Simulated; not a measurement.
# SnO2: two normal modes frozen in

A grid of calculations on SnO2 (P6_3/mmc, No. 194; 6 atoms in the cell), to see where the energy is lowest and how it rises around there.

Computed with an electronic-structure code (DFT PBE+D3(BJ), scalar-relativistic, plane waves, PAW, unless a step's input says otherwise).

1 further run of the same task is left out (set aside as unsound or not needed).

## Step 1: Starting point

It takes space group P6_3/mmc (No. 194, hexagonal). Conventional cell: a = 3.231 Å, b = 3.231 Å, c = 10.791 Å, α = 90.00°, β = 90.00°, γ = 120.00°. Sn (site symmetry -3m) has 6 O at 2.12 Å as nearest neighbours. O (site symmetry 3m) has 3 Sn at 2.12 Å as nearest neighbours.

Structure file:

```
Sn O
1.0
     3.23058    0.00000    0.00000
    -1.61529    2.79776    0.00000
     0.00000    0.00000   10.79056
Sn O
2 4
Cartesian
  0.0000 0.0000 5.3953
  0.0000 0.0000 0.0000
  1.6153 0.9326 4.3795
  1.6153 0.9326 1.0158
  0.0000 1.8652 6.4111
  0.0000 1.8652 9.7748
```

The structure comes from the Materials Project (structure only).

## Step 2: Probe: one point at the start

File input.yaml:

```yaml
crystal:
  lattice:
    - [3.2305756168, 0.0, 0.0]
    - [-1.6152878084, 2.797760553, 0.0]
    - [0.0, 0.0, 10.790562]
  atoms:
    - { symbol: Sn, position: [0.0, 0.0, 0.5] }
    - { symbol: Sn, position: [0.0, 0.0, 0.0] }
    - { symbol: O, position: [0.66666667, 0.33333333, 0.405862] }
    - { symbol: O, position: [0.66666667, 0.33333333, 0.094138] }
    - { symbol: O, position: [0.33333333, 0.66666667, 0.594138] }
    - { symbol: O, position: [0.33333333, 0.66666667, 0.905862] }
basis:
  ecutwfc: 520.0
kpoints:
  mp_grid: { grid: [6, 6, 2] }
hamiltonian:
  xc: pbe
  dispersion: d3bj
scf:
  occupations: { method: gaussian, width: 0.1 }
output:
  forces: true
  stress: true
  eigenvalues: true
```

The run is started by

```console
> dft run input.yaml --threads 2 --pin off --max-ram 4096MiB --backend cpu --events-out ev --progress --plain --runs-dir out
```

Output, cut to the lines that bear on the results:

```text
[...]
SCF converged after 7 iterations
Free energy (F): -14317.987696 eV
[...]
E sigma→0 (E₀):  -14317.987696 eV
Fermi energy:    5.632386 eV
[...]
--- Forces (eV/Å), atoms counted from 1 ---
  atom   1  Sn     0.00000000     0.00000000     0.00000000
  atom   2  Sn     0.00000000     0.00000000     0.00000000
  atom   3  O     -0.00000000    -0.00000000     0.09714768
  atom   4  O     -0.00000000    -0.00000000    -0.09714768
  atom   5  O     -0.00000000     0.00000000    -0.09714768
  atom   6  O      0.00000000     0.00000000     0.09714768
[...]
--- Stress (GPa, compression-positive) ---
       -2.325625       0.000000       0.000000
       -0.000000      -2.325625       0.000000
        0.000000       0.000000      -1.359773
  P = ⅓ Tr σ = -2.0037 GPa (-20.037 kbar)
--- Band table (eV; the first three rows and the last of 14) ---
[...]
```

It took 1.9 s on 2 threads of Arm Neoverse V1, shared host; peak memory 0.39 GiB.

Read-out: pressure -2.0 GPa, largest force 0.10 eV/Å, gap on this mesh 2.13 eV. By this gap the next run takes a mesh of 9×9×4 and a smearing of 0.02 eV.

## Step 3: The relaxation

input.yaml: that of step 2 with these lines changed.

```diff
@@ -15,3 +15,3 @@
 kpoints:
-  mp_grid: { grid: [6, 6, 2] }
+  mp_grid: { grid: [9, 9, 4] }
 hamiltonian:
@@ -20,3 +20,3 @@
 scf:
-  occupations: { method: gaussian, width: 0.1 }
+  occupations: { method: gaussian, width: 0.02 }
 output:
@@ -25 +25,6 @@
   eigenvalues: true
+relax:
+  adjacent_minimum: "off"
+  f_tol: 0.005
+  max_steps: 80
+  cell: { stress_tol: 0.05 }
```

The run is started by

```console
> dft run input.yaml --threads 2 --pin off --max-ram 4096MiB --backend cpu --events-out ev --progress --plain --runs-dir out
```

Output:

```text
Warning: RAYON_NUM_THREADS=2 ignored (pool sized by the plan → 2); use --threads N
Engine: dft, aarch64-unknown-linux-gnu
Pseudopotentials: kind: paw
Pseudopotential: Sn, paw, valence charge 14, recommended cutoff 420 eV (normal), Sn.paw
Pseudopotential: O, paw, valence charge 6, recommended cutoff 420 eV (normal), O.paw
Functional definition: PBE
  parameter kappa = 0.804
  parameter beta = 0.06672455060314922
  exchange = pbe_x(kappa = kappa, mu = beta*pi^2/3)
  correlation = pbe_c(beta = beta)
Crystal: 6 atoms, lattice volume = 97.529 Å³
Basis set: ecut = 520 eV, 2561 PW (Γ), exchange–correlation on 50×50×162 points (8 copies of the dense FFT grid, shifted against one another)
Bands: 32, of which v1, the nominal top of the filled ones, is band 26 counted from 1 (25 counted from 0)
Symmetry: 24 space group operations
Space group: P63/mmc (ITA 194), of the structure as read, at distance tolerance 4.6e-5 Å
k-points: 36 of 324
Non-local potential: Sn, projectors of the file, l = 0: 2, l = 1: 2, l = 2: 2, l = 3: 2
Non-local potential: O, projectors of the file, l = 0: 2, l = 1: 2, l = 2: 1
PAW form: soft (Blöchl's): semilocal exchange-correlation on the pseudo side does not see the compensation charge
PAW one-centre angular grid: Sn, 590 points (default); XC on 64 Gauss nodes
PAW one-centre angular grid: O, 110 points (default); XC on 64 Gauss nodes
Initial density: superposition of atomic densities (neutral atoms: chi_scale 0, normalization atom), corrected by the library's trained network
Initial wavefunctions: pseudopotential atomic-orbital guess
Functional: x = pbe(κ = 0.804, μ = 0.2195149727645171), c = pbe(β = 0.06672455060314922)
SCF iter   1: F=—  HF=-14317.986543 eV  |F-HF|=—  |Δ(HF+E_count)|=         —  Δρ=2.28e-3  dr2=2.56e-3  ethr=1.77e-3  ⟨swp⟩=7.0  Hψ=5288  notcnv=0
preconditioner: auto → Resta (q_TF=auto, 2.457 Å⁻¹)  ε∞=3.1  [insulator: Δε(μ)=2.106 eV  Ē_g=18.550 eV  σ=0.020 eV  W_gap=1.00  n_scr=26 (ndim 8)  ℏωp=27.1 eV  f_vac=0.256  D(μ)=0.00/eV (n_scr^D=0)  ε∞_Penn≈3.1]
SCF iter   2: F=—  HF=-14317.988358 eV  |F-HF|=—  |Δ(HF+E_count)|=   1.81e-3  Δρ=1.13e-3  dr2=6.28e-4  ethr=4.93e-6  ⟨swp⟩=2.0  Hψ=2517  notcnv=0  defer=43
SCF iter   3: F=—  HF=-14317.988691 eV  |F-HF|=—  |Δ(HF+E_count)|=   3.33e-4  Δρ=2.18e-4  dr2=6.11e-5  ethr=1.21e-6  ⟨swp⟩=2.0  Hψ=1640  notcnv=0  defer=43
SCF iter   4: F=—  HF=-14317.988694 eV  |F-HF|=—  |Δ(HF+E_count)|=   2.90e-6  Δρ=9.37e-5  dr2=7.73e-6  ethr=1.17e-7  ⟨swp⟩=2.4  Hψ=1964  notcnv=0  defer=43
SCF iter   5: F=—  HF=-14317.988697 eV  |F-HF|=—  |Δ(HF+E_count)|=   2.78e-6  Δρ=4.33e-5  dr2=1.28e-6  ethr=1.49e-8  ⟨swp⟩=3.0  Hψ=2034  notcnv=0  defer=43
SCF iter   6: F=—  HF=-14317.988697 eV  |F-HF|=—  |Δ(HF+E_count)|=   3.02e-7  Δρ=1.22e-5  dr2=1.26e-7  ethr=2.47e-9  ⟨swp⟩=2.0  Hψ=1541  notcnv=0  defer=43
SCF iter   7: F=-14317.988697 eV  HF=-14317.988697 eV  |F-HF|=5.17e-9  |Δ(HF+E_count)|=   3.68e-8  Δρ=3.03e-6  dr2=9.02e-9  ethr=1.92e-10  ⟨swp⟩=8.9  Hψ=5099  notcnv=0
SCF 1 converged in 7 iterations: F = -14317.988697 eV  dr2 = 9.02e-9
relax step   1: F+E_penalty+E_count = -14317.98869747 eV  Δ(F+E_penalty+E_count) = +0.000e0 eV  max|allowed force component| = 9.695e-2 eV/Å  Δτ_max = 0.0000 Å  P = -2.005 GPa  Ω = 97.529 Å³  (7 SCF iters, dr2 threshold 1.00e-7 eV, accepted)
Crystal: 6 atoms, lattice volume = 93.933 Å³
Basis set: ecut = 520 eV, 2505 PW (Γ), exchange–correlation on 50×50×162 points (8 copies of the dense FFT grid, shifted against one another)
Initial density: handed on by an earlier stage of this run
Initial wavefunctions: those handed on with the density
iter 1 solved again at ethr=1.56e-5 eV; its pass at ethr=3.10e-3 eV (dr2=8.13e-3 eV) is discarded
SCF iter   1: F=—  HF=-14318.003959 eV  |F-HF|=—  |Δ(HF+E_count)|=         —  Δρ=4.48e-3  dr2=7.64e-3  ethr=1.56e-5  ⟨swp⟩=2.0  Hψ=6697  notcnv=0
preconditioner: auto → Resta (q_TF=auto, 2.472 Å⁻¹)  ε∞=3.2  [insulator: Δε(μ)=2.182 eV  Ē_g=18.732 eV  σ=0.020 eV  W_gap=1.00  n_scr=26 (ndim 8)  ℏωp=27.6 eV  f_vac=0.231  D(μ)=0.00/eV (n_scr^D=0)  ε∞_Penn≈3.2]
SCF iter   2: F=—  HF=-14318.002736 eV  |F-HF|=—  |Δ(HF+E_count)|=   1.22e-3  Δρ=2.24e-3  dr2=2.17e-3  ethr=1.47e-5  ⟨swp⟩=3.0  Hψ=2251  notcnv=0
SCF iter   3: F=—  HF=-14318.002669 eV  |F-HF|=—  |Δ(HF+E_count)|=   6.71e-5  Δρ=3.71e-4  dr2=1.34e-4  ethr=4.17e-6  ⟨swp⟩=2.9  Hψ=2223  notcnv=0
SCF iter   4: F=—  HF=-14318.002717 eV  |F-HF|=—  |Δ(HF+E_count)|=   4.77e-5  Δρ=2.06e-4  dr2=3.97e-5  ethr=2.57e-7  ⟨swp⟩=3.0  Hψ=2197  notcnv=0
SCF iter   5: F=—  HF=-14318.002721 eV  |F-HF|=—  |Δ(HF+E_count)|=   3.41e-6  Δρ=7.04e-5  dr2=3.60e-6  ethr=7.63e-8  ⟨swp⟩=2.0  Hψ=1658  notcnv=0
SCF iter   6: F=-14318.002725 eV  HF=-14318.002725 eV  |F-HF|=4.43e-7  |Δ(HF+E_count)|=   4.26e-6  Δρ=1.25e-5  dr2=1.57e-7  ethr=1.15e-9  ⟨swp⟩=7.3  Hψ=5409  notcnv=0
SCF 2 converged in 6 iterations: F = -14318.002725 eV  dr2 = 1.57e-7
relax step   2: F+E_penalty+E_count = -14318.00272525 eV  Δ(F+E_penalty+E_count) = -1.403e-2 eV  max|allowed force component| = 7.927e-2 eV/Å  Δτ_max = 0.0310 Å  P = -0.035 GPa  Ω = 93.933 Å³  energy of the carried Pulay correction = +3.186e-4 eV  (6 SCF iters, dr2 threshold 6.00e-7 eV, accepted)
Crystal: 6 atoms, lattice volume = 92.902 Å³
Basis set: ecut = 520 eV, 2445 PW (Γ), exchange–correlation on 50×50×162 points (8 copies of the dense FFT grid, shifted against one another)
iter 1 solved again at ethr=2.39e-6 eV; its pass at ethr=3.10e-3 eV (dr2=1.24e-3 eV) is discarded
SCF iter   1: F=—  HF=-14318.007642 eV  |F-HF|=—  |Δ(HF+E_count)|=         —  Δρ=1.66e-3  dr2=1.19e-3  ethr=2.39e-6  ⟨swp⟩=2.2  Hψ=7187  notcnv=0
preconditioner: auto → Resta (q_TF=auto, 2.477 Å⁻¹)  ε∞=3.2  [insulator: Δε(μ)=2.129 eV  Ē_g=18.715 eV  σ=0.020 eV  W_gap=1.00  n_scr=26 (ndim 8)  ℏωp=27.8 eV  f_vac=0.225  D(μ)=0.00/eV (n_scr^D=0)  ε∞_Penn≈3.2]
SCF iter   2: F=—  HF=-14318.007556 eV  |F-HF|=—  |Δ(HF+E_count)|=   8.62e-5  Δρ=8.72e-4  dr2=3.97e-4  ethr=2.28e-6  ⟨swp⟩=1.0  Hψ=1176  notcnv=0
SCF iter   3: F=—  HF=-14318.007632 eV  |F-HF|=—  |Δ(HF+E_count)|=   7.58e-5  Δρ=1.19e-4  dr2=1.47e-5  ethr=7.64e-7  ⟨swp⟩=2.9  Hψ=2185  notcnv=0
SCF iter   4: F=—  HF=-14318.007647 eV  |F-HF|=—  |Δ(HF+E_count)|=   1.50e-5  Δρ=6.74e-5  dr2=3.55e-6  ethr=2.83e-8  ⟨swp⟩=2.7  Hψ=2136  notcnv=0
SCF iter   5: F=-14318.007647 eV  HF=-14318.007647 eV  |F-HF|=1.53e-7  |Δ(HF+E_count)|=   2.95e-7  Δρ=2.61e-5  dr2=4.92e-7  ethr=1.15e-9  ⟨swp⟩=4.9  Hψ=5465  notcnv=0
the search or the solves at the SCF's close seem to have found levels that the self-consistency loop had missed (the run counts 1). By its estimate they hold under 1e-12 electrons; where the run keeps them, the occupations were computed again with them
SCF 3 converged in 5 iterations: F = -14318.007647 eV  dr2 = 4.92e-7
relax step   3: F+E_penalty+E_count = -14318.00764699 eV  Δ(F+E_penalty+E_count) = -4.922e-3 eV  max|allowed force component| = 1.234e-2 eV/Å  Δτ_max = 0.0066 Å  P = +0.118 GPa  Ω = 92.902 Å³  energy of the carried Pulay correction = +4.122e-4 eV  (5 SCF iters, dr2 threshold 6.00e-7 eV, accepted)
Crystal: 6 atoms, lattice volume = 92.131 Å³
Basis set: ecut = 520 eV, 2433 PW (Γ), exchange–correlation on 50×50×162 points (8 copies of the dense FFT grid, shifted against one another)
iter 1 solved again at ethr=1.42e-6 eV; its pass at ethr=3.10e-3 eV (dr2=7.38e-4 eV) is discarded
SCF iter   1: F=—  HF=-14318.008529 eV  |F-HF|=—  |Δ(HF+E_count)|=         —  Δρ=1.46e-3  dr2=6.87e-4  ethr=1.42e-6  ⟨swp⟩=2.1  Hψ=7056  notcnv=0
preconditioner: auto → Resta (q_TF=auto, 2.480 Å⁻¹)  ε∞=3.2  [insulator: Δε(μ)=2.069 eV  Ē_g=18.705 eV  σ=0.020 eV  W_gap=1.00  n_scr=26 (ndim 8)  ℏωp=27.9 eV  f_vac=0.218  D(μ)=0.00/eV (n_scr^D=0)  ε∞_Penn≈3.2]
SCF iter   2: F=—  HF=-14318.008505 eV  |F-HF|=—  |Δ(HF+E_count)|=   2.42e-5  Δρ=7.23e-4  dr2=2.19e-4  ethr=1.32e-6  ⟨swp⟩=1.9  Hψ=1882  notcnv=0
SCF iter   3: F=—  HF=-14318.008565 eV  |F-HF|=—  |Δ(HF+E_count)|=   5.99e-5  Δρ=2.66e-4  dr2=4.75e-5  ethr=4.21e-7  ⟨swp⟩=2.1  Hψ=1589  notcnv=0
SCF iter   4: F=—  HF=-14318.008565 eV  |F-HF|=—  |Δ(HF+E_count)|=   6.77e-7  Δρ=5.92e-5  dr2=3.62e-6  ethr=9.14e-8  ⟨swp⟩=2.0  Hψ=1568  notcnv=0
SCF iter   5: F=-14318.008570 eV  HF=-14318.008570 eV  |F-HF|=3.75e-7  |Δ(HF+E_count)|=   4.45e-6  Δρ=1.50e-5  dr2=1.80e-7  ethr=5.01e-10  ⟨swp⟩=4.9  Hψ=5677  notcnv=0
SCF 4 converged in 5 iterations: F = -14318.008570 eV  dr2 = 1.80e-7
relax step   4: F+E_penalty+E_count = -14318.00857021 eV  Δ(F+E_penalty+E_count) = -9.232e-4 eV  max|allowed force component| = 5.207e-3 eV/Å  Δτ_max = 0.0074 Å  P = +0.059 GPa  Ω = 92.131 Å³  energy of the carried Pulay correction = +4.829e-4 eV  (5 SCF iters, dr2 threshold 2.61e-7 eV, accepted)
Crystal: 6 atoms, lattice volume = 92.276 Å³
iter 1 solved again at ethr=3.00e-8 eV; its pass at ethr=3.10e-3 eV (dr2=1.56e-5 eV) is discarded
SCF iter   1: F=—  HF=-14318.008576 eV  |F-HF|=—  |Δ(HF+E_count)|=         —  Δρ=2.10e-4  dr2=1.78e-5  ethr=3.00e-8  ⟨swp⟩=3.1  Hψ=6424  notcnv=0
preconditioner: auto → Resta (q_TF=auto, 2.480 Å⁻¹)  ε∞=3.2  [insulator: Δε(μ)=2.076 eV  Ē_g=18.694 eV  σ=0.020 eV  W_gap=1.00  n_scr=26 (ndim 8)  ℏωp=27.9 eV  f_vac=0.220  D(μ)=0.00/eV (n_scr^D=0)  ε∞_Penn≈3.2]
SCF iter   2: F=—  HF=-14318.008583 eV  |F-HF|=—  |Δ(HF+E_count)|=   6.68e-6  Δρ=1.07e-4  dr2=4.98e-6  ethr=3.00e-8  ⟨swp⟩=2.0  Hψ=2088  notcnv=0
SCF iter   3: F=—  HF=-14318.008581 eV  |F-HF|=—  |Δ(HF+E_count)|=   1.74e-6  Δρ=1.38e-5  dr2=2.77e-7  ethr=9.58e-9  ⟨swp⟩=2.7  Hψ=2096  notcnv=0
SCF iter   4: F=—  HF=-14318.008581 eV  |F-HF|=—  |Δ(HF+E_count)|=   1.04e-7  Δρ=7.86e-6  dr2=4.49e-8  ethr=5.34e-10  ⟨swp⟩=2.1  Hψ=1669  notcnv=0
SCF iter   5: F=-14318.008581 eV  HF=-14318.008581 eV  |F-HF|=1.90e-9  |Δ(HF+E_count)|=   1.55e-8  Δρ=3.27e-6  dr2=8.40e-9  ethr=2.89e-11  ⟨swp⟩=6.2  Hψ=4889  notcnv=0
SCF 5 converged in 5 iterations: F = -14318.008581 eV  dr2 = 8.40e-9
relax step   5: F+E_penalty+E_count = -14318.00858100 eV  Δ(F+E_penalty+E_count) = -1.079e-5 eV  max|allowed force component| = 3.655e-4 eV/Å  Δτ_max = 0.0011 Å  P = -0.002 GPa  Ω = 92.276 Å³  energy of the carried Pulay correction = +4.695e-4 eV  (5 SCF iters, dr2 threshold 1.50e-8 eV, accepted)
Basis set: ecut = 520 eV, 2433 PW (Γ), exchange–correlation on 48×48×160 points (8 copies of the dense FFT grid, shifted against one another)
Initial wavefunctions: pseudopotential atomic-orbital guess (no wavefunctions were taken with the density)
iter 1 solved again at ethr=3.59e-8 eV; its pass at ethr=3.10e-3 eV (dr2=1.87e-5 eV) is discarded
SCF iter   1: F=—  HF=-14318.008165 eV  |F-HF|=—  |Δ(HF+E_count)|=         —  Δρ=5.37e-5  dr2=2.51e-7  ethr=3.59e-8  ⟨swp⟩=4.0  Hψ=9163  notcnv=0
preconditioner: auto → Resta (q_TF=auto, 2.480 Å⁻¹)  ε∞=3.2  [insulator: Δε(μ)=2.076 eV  Ē_g=18.696 eV  σ=0.020 eV  W_gap=1.00  n_scr=26 (ndim 8)  ℏωp=27.9 eV  f_vac=0.220  D(μ)=0.00/eV (n_scr^D=0)  ε∞_Penn≈3.2]
SCF iter   2: F=—  HF=-14318.008122 eV  |F-HF|=—  |Δ(HF+E_count)|=   4.31e-5  Δρ=2.76e-5  dr2=7.12e-8  ethr=4.82e-10  ⟨swp⟩=3.0  Hψ=2143  notcnv=0
SCF iter   3: F=—  HF=-14318.008122 eV  |F-HF|=—  |Δ(HF+E_count)|=   2.47e-7  Δρ=3.11e-6  dr2=4.88e-9  ethr=1.37e-10  ⟨swp⟩=2.0  Hψ=1728  notcnv=0
SCF iter   4: F=—  HF=-14318.008122 eV  |F-HF|=—  |Δ(HF+E_count)|=   1.44e-9  Δρ=6.66e-7  dr2=2.28e-10  ethr=9.39e-12  ⟨swp⟩=2.0  Hψ=1674  notcnv=0
SCF iter   5: F=-14318.008122 eV  HF=-14318.008122 eV  |F-HF|=1.38e-10  |Δ(HF+E_count)|=  6.66e-10  Δρ=2.10e-7  dr2=4.89e-11  ethr=1.00e-12  ⟨swp⟩=5.9  Hψ=4652  notcnv=0
SCF 6 converged in 5 iterations: F = -14318.008122 eV  dr2 = 4.89e-11
relax step   6: F+E_penalty+E_count = -14318.00812210 eV  Δ(F+E_penalty+E_count) = +4.589e-4 eV  max|allowed force component| = 3.381e-4 eV/Å  Δτ_max = 0.0000 Å  P = +0.002 GPa  Ω = 92.276 Å³  stress off target by 3.94e-3 GPa  SCF on the basis re-selected at this cell (its energy is not comparable with the rows above)  (5 SCF iters)
basis re-selected at this cell: Δ(F+E_penalty+E_count) = +4.589e-4 eV, ΔP = +0.004 GPa vs the last step (what re-selecting the basis moved, of the pressure what is left beyond the Pulay correction that the steps carried, after the strain that the cell walked since its last selection, with what the two solves' SCF thresholds leave and, on support functions, any second-order correction that the steps lacked; it is no measure of the basis error at this ecutwfc). The dense FFT grid was sized anew with the basis: this SCF ran on 24×24×80 points, the steps before it on 25×25×81, so part of this shift can come from that change (see relax.cell in the input reference). This SCF's stress stands 3.94e-3 GPa from its target on what of the cell is left free (relax.cell.stress_tol is 5.00e-2 GPa) and its largest allowed force component is 3.38e-4 eV/Å (relax.f_tol is 5.00e-3 eV/Å): within both
SCF converged after 5 iterations
Free energy (F): -14318.008122 eV
Harris-Foulkes:  -14318.008122 eV  (|F-HF|=1.38e-10)
Internal energy: -14318.008122 eV  (E = F + TS)
E sigma→0 (E₀):  -14318.008122 eV
Fermi energy:    6.396577 eV
--- Per-component energies (eV) ---
  E_band       = -308.983222
  E_kinetic    = 1076.200620
  E_local      = -4553.188135  (includes V_loc(G=0)·N_el)
  E_nonlocal   = 133.442882
  E_hartree    = 2241.073688
  E_xc         = -1054.289584
  E_vxc        = -562.700729  (∫ρ·V_xc dr)
  E_paw        = -8925.226453  (= ΣΔE_a)
  E_vpaw       = -884.888481  (= ΣTr[D̂ρ^β])
  E_aug_tail   = 0.002945  (compensation charges beyond the density's cutoff)
  E_ewald      = -3235.036138
  E_disp       = -0.987946  (pairwise vdW)
  E_smearing   = -0.000000  (= −TS)
  E_closure    = 0.000000  (closes the sum)
  Σ components = -14318.008122   (vs F -14318.008122, Δ=0.00e0)
--- Forces (eV/Å), atoms counted from 1 ---
  atom   1  Sn     0.00000000    -0.00000000     0.00000000
  atom   2  Sn     0.00000000     0.00000000     0.00000000
  atom   3  O      0.00000000    -0.00000000     0.00033807
  atom   4  O      0.00000000    -0.00000000    -0.00033807
  atom   5  O      0.00000000     0.00000000    -0.00033807
  atom   6  O      0.00000000     0.00000000     0.00033807
  max |Σ_I F_I| component: 9.25e-18 eV/Å
--- Stress (GPa, compression-positive) ---
        0.001043       0.000000       0.000000
        0.000000       0.001043       0.000000
        0.000000       0.000000       0.003945
  P = ⅓ Tr σ = 0.0020 GPa (0.020 kbar)
--- Band table (eV; the first three rows and the last of 36) ---
  k-point 0: bands = ["-14.7415", "-14.7400", "-14.5278", "-14.5278", "-14.5277", "-14.5277", "-14.3276", "-14.3276", "-14.3275", "-14.3275", "-12.7069", "-12.6593", "-11.0217", "-10.9458", "1.3733", "1.7502", "3.9477", "3.9477", "3.9874", "3.9874", "4.1541", "4.4028", "4.4028", "4.4435", "4.4435", "4.9849", "7.4343", "8.3224", "10.7461", "11.1987", "15.9330", "16.1693"]
  k-point 1: bands = ["-14.7413", "-14.7403", "-14.5278", "-14.5278", "-14.5277", "-14.5277", "-14.3276", "-14.3276", "-14.3276", "-14.3276", "-12.7002", "-12.6665", "-11.0103", "-10.9567", "1.4211", "1.6856", "3.9531", "3.9531", "3.9811", "3.9811", "4.2702", "4.4092", "4.4092", "4.4380", "4.4380", "4.8499", "7.5777", "8.1979", "10.8187", "11.1365", "15.9739", "16.1412"]
  k-point 2: bands = ["-14.7408", "-14.7408", "-14.5277", "-14.5277", "-14.5277", "-14.5277", "-14.3276", "-14.3276", "-14.3276", "-14.3276", "-12.6836", "-12.6836", "-10.9833", "-10.9833", "1.5452", "1.5452", "3.9666", "3.9666", "3.9666", "3.9666", "4.4240", "4.4240", "4.4240", "4.4240", "4.5515", "4.5515", "7.8964", "7.8964", "10.9825", "10.9825", "16.0639", "16.0639"]
  k-point 35: bands = ["-14.9674", "-14.9674", "-14.9635", "-14.9635", "-14.3538", "-14.3538", "-14.3537", "-14.3537", "-14.3229", "-14.3229", "-10.4088", "-10.4088", "-10.3628", "-10.3628", "-1.2012", "-1.2012", "1.5832", "1.5832", "1.6256", "1.6256", "2.5585", "2.5585", "4.8128", "4.8128", "5.1401", "5.1401", "11.4721", "11.4721", "14.9407", "14.9407", "15.3688", "15.3688"]
--- Relaxed structure (5 steps of the walk, 5 accepted, 1 SCFs on fresh bases) ---
  F+E_penalty+E_count = -14318.00812210 eV   max|allowed force component| = 3.381e-4 eV/Å   (the final SCF, on the basis selected at the relaxed cell)
  cell:  # Å, volume = 92.2760 Å³
    - [3.2111798103686455, -1.80928695461183e-34, 0.0]
    - [-1.6055899051843228, 2.780963291898943, 0.0]
    - [0.0, 0.0, 10.33306293585887]
  atoms:
    - { symbol: Sn, position: [4.295281015378692e-35, -2.0077828551520335e-35, 0.5] }
    - { symbol: Sn, position: [3.207474996280287e-34, -1.003891427576017e-34, 4.0190758275074304e-20] }
    - { symbol: O, position: [0.6666666666666666, 0.3333333333333333, 0.4017901351008246] }
    - { symbol: O, position: [0.6666666666666666, 0.3333333333333333, 0.0982098648991755] }
    - { symbol: O, position: [0.3333333333333333, 0.6666666666666666, 0.5982098648991755] }
    - { symbol: O, position: [0.3333333333333333, 0.6666666666666666, 0.9017901351008245] }
```

It took 29 s on 2 threads of Arm Neoverse V1, shared host; peak memory 0.45 GiB.

Step by step:

```
step  E - E(step 1) (eV/cell)  largest force component (eV/Å)  pressure (GPa)  volume (Å³)
   1                   0.0000                          0.0969           -2.00        97.53
   2                  -0.0140                          0.0793           -0.04        93.93
   3                  -0.0189                          0.0123            0.12        92.90
   4                  -0.0199                          0.0052            0.06        92.13
   5                  -0.0199                          0.0004            0.00        92.28
   6                  -0.0194                          0.0003            0.00        92.28
```

Step 1 is the start. Step 6 repeats the geometry before it on a plane-wave basis chosen anew for that cell, so its energy need not be comparable with the rows above.

|  | before | after | change |
| --- | --- | --- | --- |
| a (Å) | 3.231 | 3.211 | -0.6 % |
| b (Å) | 3.231 | 3.211 | -0.6 % |
| c (Å) | 10.791 | 10.333 | -4.2 % |
| volume (Å³/atom) | 16.25 | 15.38 | -5.4 % |
| shortest distance (Å) | 2.124 | 2.114 | -0.5 % |
| space group (0.01 Å) | P6_3/mmc | P6_3/mmc | same |

The run keeps the 24 symmetry operations of the start, so it could not have lowered the symmetry.

[end of part 1 of 3]
